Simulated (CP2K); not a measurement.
# HfB (Fm-3m) in CP2K: a series of runs

One crystal, HfB, is run at these levels: LDA; tasks: single point, equation of state.

Program: CP2K 2026.2. These are calculated values, not measurements. Logs are shortened: lines on timing, memory, paths and dates and some standing lists are left out, and cuts for length are marked.

## (1) Starting point

Symmetry: Fm-3m, No. 225, cubic system. The conventional cell has a = 4.620 Å, b = 4.620 Å, c = 4.620 Å, α = 90.00°, β = 90.00°, γ = 90.00°. Around Hf (site symmetry m-3m) lie 6 B at 2.31 Å. B (site symmetry m-3m) is surrounded by 6 Hf at 2.31 Å.

## (2) Single point, LDA, 12.33 Å³/atom

File hfb_eos.inp:

```
&GLOBAL
  PROJECT hfb_eos
  RUN_TYPE ENERGY_FORCE
  PRINT_LEVEL LOW
&END GLOBAL
&FORCE_EVAL
  METHOD QS
  STRESS_TENSOR ANALYTICAL
  &DFT
    BASIS_SET_FILE_NAME BASIS_MOLOPT_UZH
    POTENTIAL_FILE_NAME GTH_POTENTIALS
    &MGRID
      CUTOFF 450
      REL_CUTOFF 60
      NGRIDS 4
    &END MGRID
    &QS
      METHOD GPW
      EPS_DEFAULT 1.0E-9
    &END QS
    &KPOINTS
      SCHEME MONKHORST-PACK 10 10 10
      GAMMA_CENTERED T
      SYMMETRY T
      SYMMETRY_BACKEND SPGLIB
    &END KPOINTS
    &SCF
      SCF_GUESS ATOMIC
      EPS_SCF 1.0E-6
      MAX_SCF 100
      ADDED_MOS 13
      CHOLESKY OFF
      EPS_EIGVAL 1.0E-7
      &DIAGONALIZATION ON
        ALGORITHM STANDARD
      &END DIAGONALIZATION
      &MIXING ON
        METHOD BROYDEN_MIXING
        ALPHA 0.4
        BETA 1.5
        NBUFFER 8
      &END MIXING
      &SMEAR ON
        METHOD FERMI_DIRAC
        ELECTRONIC_TEMPERATURE [K] 580.226
      &END SMEAR
    &END SCF
    &XC
      &XC_FUNCTIONAL
        &LDA_X
        &END LDA_X
        &LDA_C_PW
        &END LDA_C_PW
      &END XC_FUNCTIONAL
    &END XC
    &PRINT
      &KPOINTS ON
      &END KPOINTS
      &MULLIKEN ON
      &END MULLIKEN
      &MO ON
        ENERGIES T
        OCCUPATION_NUMBERS T
        &EACH
          QS_SCF 0
        &END EACH
        ADD_LAST NUMERIC
      &END MO
    &END PRINT
  &END DFT
  &SUBSYS
    &CELL
      A 3.2668333291 0.0000000000 0.0000000000
      B 1.6334166645 2.8291606529 0.0000000000
      C 1.6334166645 0.9430535510 2.6673582437
      PERIODIC XYZ
    &END CELL
    &COORD
      Hf  3.2668333290 1.8861071019 1.3336791218
      B   0.0000000000 0.0000000000 0.0000000000
    &END COORD
    &KIND Hf
      BASIS_SET TZVP-MOLOPT-PBE-GTH-q12
      POTENTIAL GTH-PADE-q12
    &END KIND
    &KIND B
      BASIS_SET TZVP-MOLOPT-PBE-GTH-q3
      POTENTIAL GTH-PADE-q3
    &END KIND
    &PRINT
      &ATOMIC_COORDINATES ON
      &END ATOMIC_COORDINATES
      &CELL ON
      &END CELL
    &END PRINT
  &END SUBSYS
  &PRINT
    &FORCES ON
    &END FORCES
    &STRESS_TENSOR ON
    &END STRESS_TENSOR
  &END PRINT
&END FORCE_EVAL
```

Potentials or basis: GTH_POTENTIALS Hf GTH-PADE-q12, B GTH-PADE-q3; TZVP-MOLOPT-PBE-GTH basis.

Started as:

```
> OMP_NUM_THREADS=1 cp2k.psmp -i hfb_eos.inp -o hfb_eos.out
```

hfb_eos.out:

```text

 CP2K| version string:                                       CP2K version 2026.2
 CP2K| Input file name                                               hfb_eos.inp

 GLOBAL| Force Environment number                                              1
 GLOBAL| Basis set file name                                    BASIS_MOLOPT_UZH
 GLOBAL| Potential file name                                      GTH_POTENTIALS
 GLOBAL| MM Potential file name                                     MM_POTENTIAL
 GLOBAL| Coordinate file name                                      __STD_INPUT__
 GLOBAL| Method name                                                        CP2K
 GLOBAL| Project name                                                    hfb_eos
 GLOBAL| Run type                                                   ENERGY_FORCE
 GLOBAL| FFT library                                                       FFTW3
[... 6 lines left out ...]
 GLOBAL| Total number of message passing processes                             1
 GLOBAL| Number of threads for this process                                    1
 GLOBAL| CPU model name           Intel(R) Xeon(R) Platinum 8259CL CPU @ 2.50GHz

 CELL| Volume [angstrom^3]:                                            24.652782
 CELL| Vector a [angstrom]:       3.267     0.000     0.000   |a| =     3.266833
 CELL| Vector b [angstrom]:       1.633     2.829     0.000   |b| =     3.266833
 CELL| Vector c [angstrom]:       1.633     0.943     2.667   |c| =     3.266833
 CELL| Angle (b,c), alpha [degree]:                                    60.000000
 CELL| Angle (a,c), beta  [degree]:                                    60.000000
 CELL| Angle (a,b), gamma [degree]:                                    60.000000
 CELL| Numerically orthorhombic:                                              NO
 CELL| Periodicity                                                           XYZ

 CELL_REF| Volume [angstrom^3]:                                        24.652782
 CELL_REF| Vector a [angstrom     3.267     0.000     0.000   |a| =     3.266833
 CELL_REF| Vector b [angstrom     1.633     2.829     0.000   |b| =     3.266833
 CELL_REF| Vector c [angstrom     1.633     0.943     2.667   |c| =     3.266833
 CELL_REF| Angle (b,c), alpha [degree]:                                60.000000
 CELL_REF| Angle (a,c), beta  [degree]:                                60.000000
 CELL_REF| Angle (a,b), gamma [degree]:                                60.000000
 CELL_REF| Numerically orthorhombic:                                          NO
 CELL_REF| Periodicity                                                       XYZ
[... 9 lines left out ...]
 TOTAL NUMBERS AND MAXIMUM NUMBERS

  Total number of            - Atomic kinds:                                   2
                             - Atoms:                                          2
                             - Shell sets:                                     2
                             - Shells:                                        18
                             - Primitive Cartesian functions:                 10
                             - Cartesian basis functions:                     59
                             - Spherical basis functions:                     52

  Maximum angular momentum of- Orbital basis functions:                        3
                             - Local part of the GTH pseudopotential:          2
                             - Non-local part of the GTH pseudopotential:      4

 MODULE QUICKSTEP: ATOMIC COORDINATES IN ANGSTROM

   Atom Kind Element         X             Y             Z       Z(eff)     Mass
      1    1 Hf   72      3.266833      1.886107      1.333679  12.0000 178.4900
      2    2 B     5      0.000000      0.000000      0.000000   3.0000  10.8110

 SCF PARAMETERS         Density guess:                                    ATOMIC
                        --------------------------------------------------------
                        max_scf:                                             100
                        max_scf_history:                                       0
                        max_diis:                                              4
[... 5 lines left out ...]
                        --------------------------------------------------------
                        level_shift [a.u.]:                             0.000000
                        added MOs                                        13    0
                        --------------------------------------------------------
                        Mixing method:                            BROYDEN_MIXING
                                                charge density mixing in g-space
                        --------------------------------------------------------
                        Smear method:                                FERMI_DIRAC
[... 51 lines left out ...]
     8 Broy./Diag. 0.40E+00    7.9     0.00038188       -52.7314614739  6.22E-04
     9 Broy./Diag. 0.40E+00    7.9     0.00009290       -52.7314411252  2.03E-05
    10 Broy./Diag. 0.40E+00    8.0     0.00010422       -52.7314703251 -2.92E-05
    11 Broy./Diag. 0.40E+00    8.0     0.00000087       -52.7314738002 -3.48E-06

  *** SCF run converged in    11 steps ***

  Electronic density on regular grids:        -14.9999999918        0.0000000082
  Core density on regular grids:               14.9999999794       -0.0000000206
  Total charge density on r-space grids:       -0.0000000124
  Total charge density g-space grids:          -0.0000000124

  Overlap energy of the core charge distribution:               0.00000003559928
  Self energy of the core charge distribution:                -78.38950235302488
  Core Hamiltonian energy:                                     18.46433057791377
  Hartree energy:                                              14.44056537367214
  Exchange-correlation energy:                                 -7.24642963618063
  Electronic entropic energy:                                  -0.00043779820656
  Fermi energy:                                                 0.36672406850109

  Total energy:                                               -52.73147380023172
  Total energy (extrapolated to T->0):                        -52.73125490112844

 MO| EIGENVALUES AND OCCUPATION NUMBERS FOR K POINT 1
 MO|
 MO|  Index      Eigenvalue [a.u.]        Eigenvalue [eV]             Occupation
 MO|      1              -1.819664             -49.515564               2.000000
 MO|      2              -0.648126             -17.636407               2.000000
 MO|      3              -0.621645             -16.915808               2.000000
 MO|      4              -0.621598             -16.914545               2.000000
 MO|      5               0.150088               4.084101               2.000000
 MO|      6               0.260452               7.087269               2.000000
[... 13 lines left out ...]
 MO|     20               1.379743              37.544705               0.000000
 MO|     21               1.546091              42.071288               0.000000
 MO| Sum:                                                              16.000000
 MO| E(Fermi):            0.366724 a.u.          9.979069 eV

 MO| EIGENVALUES AND OCCUPATION NUMBERS FOR K POINT 2
 MO|
 MO|  Index      Eigenvalue [a.u.]        Eigenvalue [eV]             Occupation
 MO|      1              -1.819582             -49.513333               2.000000
 MO|      2              -0.649983             -17.686937               2.000000
 MO|      3              -0.639715             -17.407534               2.000000
 MO|      4              -0.620011             -16.871353               2.000000
 MO|      5               0.140442               3.821609               2.000000
 MO|      6               0.267164               7.269908               2.000000
[... 315 lines left out ...]
 MO| EIGENVALUES AND OCCUPATION NUMBERS FOR K POINT 14
 MO|
 MO|  Index      Eigenvalue [a.u.]        Eigenvalue [eV]             Occupation
 MO|      1              -1.818644             -49.487812               2.000000
 MO|      2              -0.645335             -17.560459               2.000000
 MO|      3              -0.645157             -17.555619               2.000000
 MO|      4              -0.639944             -17.413761               2.000000
 MO|      5               0.138769               3.776089               2.000000
 MO|      6               0.308365               8.391052               2.000000
[... 13 lines left out ...]
 MO|     20               1.514673              41.216353               0.000000
 MO|     21               1.552328              42.240980               0.000000
 MO| Sum:                                                              14.000000
 MO| E(Fermi):            0.366724 a.u.          9.979069 eV

 [... the levels of further k-points ...]

 !-----------------------------------------------------------------------------!
                     Mulliken Population Analysis

 #  Atom  Element  Kind  Atomic population                           Net charge
       1     Hf       1         17.912775                             -5.912775
       2     B        2         -2.912775                              5.912775
 # Total charge                             15.000000                 -0.000000

 !-----------------------------------------------------------------------------!

 ENERGY| Total FORCE_EVAL ( QS ) energy [hartree]            -52.731475050070834

 FORCES| Atomic forces [hartree/bohr]
 FORCES|   Atom     x               y               z               |f|
 FORCES|      1  7.61710270E-10  7.52476727E-10  7.24420610E-10   1.29275248E-09
 FORCES|      2 -7.62790695E-10 -7.54030207E-10 -7.24845451E-10   1.29453162E-09
 FORCES| Sum    -1.08042497E-12 -1.55347984E-12 -4.24840431E-13
 FORCES| Total atomic force                                       1.93935740E-12

 STRESS| Analytical stress tensor [bar]
 STRESS|                        x                   y                   z
 STRESS|      x       -5.37223266705E+05   2.30415763035E+01  -1.75843652285E+01
 STRESS|      y        2.30415763035E+01  -5.38298581707E+05  -1.62804476946E+02
 STRESS|      z       -1.75843652285E+01  -1.62804476946E+02  -5.39162016715E+05
 STRESS| 1/3 Trace                                            -5.38227955042E+05
 STRESS| Determinant                                          -1.55918374000E+17

 STRESS| Eigenvectors and eigenvalues of the analytical stress tensor [bar]
 STRESS|                        1                   2                   3
 STRESS| Eigenvalues  -5.39191782268E+05  -5.38269541406E+05  -5.37222541453E+05
 STRESS|      x           0.006691184823     -0.024667523448      0.999673317306
 STRESS|      y           0.179145479731      0.983552053991      0.023070634617
 STRESS|      z           0.983799839976     -0.178932586122     -0.011000203898
```

Wall time 1.9 min (1 thread of Intel Xeon Platinum 8259CL at 2.50GHz (Skylake/Cascade Lake), shared host); peak memory 0.35 GiB.

Results:

```
Free energy            : -1434.8964 eV
Pressure               : -53.8 GPa
Band gap on the k mesh : none (metal or under the smearing width)
Mulliken charges       : Hf -5.91; B +5.91 e
```

Caveat: Mulliken charges move with the basis; the basis of atomic orbitals isn't converged, which shifts pressures, moduli and gaps; the run breaks the cell's symmetry a little.

(Continued in part 2 of 2.)
